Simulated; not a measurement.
# NH2 on WC(001): molecular dynamics, part 3 of 3

Aim: see how the atoms of the slab or sheet move when hot. The start is relaxed first. Runs: 300 steps of 0.75 fs under a Langevin thermostat at 1200 K; 300 steps of 0.5 fs under a Nosé-Hoover thermostat at 1800 K. The slab cell is 2×2, and the adsorbate is set down on it by hand.

DFT PBE, plane waves, PAW, scalar-relativistic, no spin polarisation. The steps go on from the part before.

### 11 Positions and forces

Extended XYZ, with forces in eV/Å:

```xyz
19
Lattice="5.803 0.000 0.000 -2.902 5.026 0.000 0.000 0.000 17.258" Properties=species:S:1:pos:R:3:forces:R:3 pbc="T T T" time_fs=30.0 T=1822 dE=-0.0348
W     0.000    0.000    1.000   -0.138    0.372    1.782
C     1.494    0.836    2.395   -0.922   -0.232   -1.506
W     0.003    0.005    3.926   -0.866   -1.646   -0.053
C     1.441    0.660    5.164   -0.653    1.196   -0.700
W    -1.451    2.513    1.000    0.279    0.062    2.460
C     0.057    3.443    2.383   -0.379   -1.645   -0.883
W    -1.409    2.455    4.097   -0.376    0.036   -2.997
C     0.122    3.176    5.098   -0.596    0.059   -0.183
W     2.902    0.000    1.000    0.594    0.116    2.216
C     4.265    0.816    2.581    1.278    0.844   -2.415
W     2.875   -0.059    4.049    0.797   -1.213   -0.963
C     4.310    0.773    5.268    1.146    0.289   -2.410
W     1.451    2.513    1.000    0.147    0.252    1.367
C     3.026    3.443    2.353   -1.096   -1.345    0.573
W     1.474    2.339    3.849    0.398    2.848    1.814
C     2.831    3.319    5.472    1.331   -0.091   -2.401
N     0.041   -1.919    6.675   -2.287    0.906    1.842
H    -1.290    0.700    6.274   -0.029   -0.109    2.493
H    -0.770   -1.397    7.175    1.372   -0.698   -0.036
19
Lattice="5.803 0.000 0.000 -2.902 5.026 0.000 0.000 0.000 17.258" Properties=species:S:1:pos:R:3:forces:R:3 pbc="T T T" time_fs=60.0 T=1399 dE=0.8073
W     0.000    0.000    1.000   -1.493   -2.341   -2.619
C     1.354    0.719    2.110    2.229    1.975    4.051
W     0.088   -0.040    3.868   -1.756   -0.492   -0.308
C     1.420    0.654    5.114    1.185    1.195   -1.226
W    -1.451    2.513    1.000   -1.004    0.290   -0.725
C    -0.096    3.164    2.308    1.377    1.681    0.745
W    -1.445    2.452    3.998    1.452   -0.186   -3.365
C     0.012    3.319    4.939    0.763    0.368    0.452
W     2.902    0.000    1.000    0.452   -1.093   -0.859
C     4.397    0.855    2.131   -1.103   -0.682    3.316
W     2.905    0.056    3.940    0.787   -2.599   -0.128
C     4.632    0.820    5.179   -2.427   -0.945    0.436
W     1.451    2.513    1.000   -0.608   -0.024   -0.785
C     2.775    3.261    2.404    2.174    1.044   -0.648
W     1.485    2.417    3.800   -2.230    0.238    2.598
C     3.023    3.292    5.449   -0.570    0.837    0.045
N    -0.029   -2.127    6.669   -0.263    1.653   -2.233
H    -1.598    0.333    6.094    0.613    0.631   -0.052
H     0.559   -2.940    6.502    0.421   -1.551    1.307
19
Lattice="5.803 0.000 0.000 -2.902 5.026 0.000 0.000 0.000 17.258" Properties=species:S:1:pos:R:3:forces:R:3 pbc="T T T" time_fs=90.0 T=1538 dE=0.5825
W     0.000    0.000    1.000    0.393    0.556    0.861
C     1.548    0.998    2.542   -0.744   -1.853   -3.568
W     0.097   -0.101    3.817   -0.473    3.260    1.393
C     1.518    0.916    4.941   -0.008   -0.919   -0.081
W    -1.451    2.513    1.000    0.805   -0.265    0.323
C     0.131    3.449    2.314   -1.262   -1.340   -0.122
W    -1.412    2.455    3.771    1.557    1.254    1.797
C    -0.017    3.363    4.979   -0.732   -0.343   -1.099
W     2.902    0.000    1.000    0.400    1.014    0.377
C     4.474    0.791    2.539    0.013    0.751   -3.837
W     2.984    0.052    3.819   -1.620   -1.760    2.553
C     4.370    0.736    5.109    1.559    2.394    1.501
W     1.451    2.513    1.000    0.734    0.094    0.490
C     3.060    3.430    2.364   -1.124   -1.450   -0.898
W     1.432    2.568    3.832    1.471    0.344    1.392
C     3.055    3.665    5.383   -0.329   -2.551    0.730
N    -0.014   -2.234    6.312    0.299    2.274   -1.950
H    -1.322    1.244    6.178   -0.399   -1.735   -1.881
H    -0.189   -1.644    7.101   -0.541    0.274    2.019
19
Lattice="5.803 0.000 0.000 -2.902 5.026 0.000 0.000 0.000 17.258" Properties=species:S:1:pos:R:3:forces:R:3 pbc="T T T" time_fs=120.0 T=1453 dE=0.7931
W     0.000    0.000    1.000   -0.514   -1.018   -2.909
C     1.426    0.771    2.128    0.246    0.979    2.872
W     0.075   -0.033    3.788    1.304   -0.043   -1.436
C     1.617    0.583    4.867   -1.957    2.319    1.121
W    -1.451    2.513    1.000   -0.148   -0.191   -3.599
C     0.014    3.277    2.257    1.075    0.675    0.068
W    -1.337    2.496    3.600   -2.723    0.228    3.463
C    -0.117    3.397    4.890    0.640   -0.822    1.097
W     2.902    0.000    1.000   -0.227   -0.829   -3.185
C     4.304    0.777    2.167    1.389    0.866    2.080
W     3.001   -0.012    3.767    0.007    1.748   -0.484
C     4.553    0.894    4.859   -1.240    0.096    1.499
W     1.451    2.513    1.000   -0.767   -0.861   -2.462
C     2.777    3.241    2.231    1.981    1.934    2.271
W     1.413    2.697    3.876    1.190   -4.982   -0.786
C     3.035    3.532    5.334    0.051    0.709   -0.633
N    -0.175   -1.744    6.516   -0.148   -0.673   -0.710
H    -1.334    0.915    5.927   -0.043    0.077    0.780
H    -0.946   -2.445    6.467   -0.117   -0.213    0.954
19
Lattice="5.803 0.000 0.000 -2.902 5.026 0.000 0.000 0.000 17.258" Properties=species:S:1:pos:R:3:forces:R:3 pbc="T T T" time_fs=150.0 T=1369 dE=1.0325
W     0.000    0.000    1.000    1.703   -0.043   -1.633
C     1.499    0.951    2.400    0.340   -0.534   -1.455
W     0.067    0.091    3.743   -0.470    0.407    3.783
C     1.332    1.139    4.968    0.349   -3.923    0.700
W    -1.451    2.513    1.000    0.321    0.960   -2.338
C     0.088    3.382    2.329    0.123    0.306   -1.012
W    -1.345    2.547    3.613   -1.064    0.459    6.823
C    -0.009    3.382    5.033   -0.951    0.967   -1.673
W     2.902    0.000    1.000    0.328    0.685   -0.303
C     4.634    0.942    2.278   -3.032   -0.950    0.965
W     2.948   -0.021    3.787   -0.542    2.244    2.508
C     4.352    1.049    5.100    0.888   -0.653   -3.960
W     1.451    2.513    1.000    1.101    0.462    0.185
C     3.049    3.506    2.409   -1.199   -1.521   -1.441
W     1.450    2.628    3.899    1.353    0.722   -2.278
C     2.962    3.411    5.359   -1.550   -0.153    2.625
N    -0.441   -1.677    6.574    3.370    0.948   -2.047
H    -1.612    0.694    6.073   -0.072   -0.090    1.752
H     0.285   -1.618    7.380   -0.997   -0.292   -1.200
```

Reading of run 2. Against a set 1800 K the second half averages 1535 K with a spread of 199 K (in equilibrium 15 atoms would scatter by about 379 K, over a far longer run); 33 meV/atom has gone into potential energy, and a thermostat that acts over some 200 fs has not made it up in 150 fs. The conserved energy strays from its start by at most 0.19 meV/atom, 0.1 % of the mean kinetic energy, so a step of 0.5 fs is short enough over this time. The atom that moves most swings out by 1.90 Å (the median distance to the nearest neighbour, bonds to H left out, is 2.00 Å), and none ends a neighbour distance from its start.

### 12 Summary of results

What follows sums up all 3 parts.

| quantity | value |
| --- | --- |
| relaxation of the start | 9 moves, 6.100 eV lower |
| run 1: length | 300 steps of 0.75 fs |
| run 1: temperature, first and last step | 1200 and 1052 K |
| run 1: temperature, second half | mean 1364 K, from 920 to 1936 K |
| run 1: potential energy, second half | +119 meV/atom from this run's first step |
| run 1: mean square displacement, second half | H 2.2, N 0.297, C 0.059, W 0.031 Å² |
| run 2: length | 300 steps of 0.5 fs |
| run 2: temperature, first and last step | 1800 and 1369 K |
| run 2: temperature, second half | mean 1535 K, from 1203 to 1965 K |
| run 2: potential energy, second half | +33 meV/atom from this run's first step |
| run 2: largest change of the conserved energy | 0.19 meV/atom |
| run 2: mean square displacement, second half | H 1.2, N 0.434, W 0.119, C 0.074 Å² |

What this shows: Mean temperatures of the second halves: 1364 K, 1535 K. Bonds changed in run 1. In the last run: the atom that moves most swings out by 1.90 Å (the median distance to the nearest neighbour, bonds to H left out, is 2.00 Å), and none ends a neighbour distance from its start. A run of 150 fs with 19 atoms shows the motion but fixes no equilibrium value. The nuclei move classically, without zero-point motion, which matters most for hydrogen. The cell holds an odd number of electrons and spin is off, so an unpaired electron is smeared over both spins. The settings are cheap ones for dynamics (low accuracy level or one k-point).

Wall-clock times with 19 atoms in the input: PBE relaxation, 54 s; PBE dynamics run (2 runs), 20 to 24 min each. They ran on 2 threads of Arm Neoverse V1. Launch command: `dft run input.yaml --threads 2 --pin off --max-ram 5120MiB --backend cpu --events-out ev --progress --plain --runs-dir out`. The times give a sense of scale, and aren't a controlled comparison. The hosts were shared with other jobs. The program was a development build.
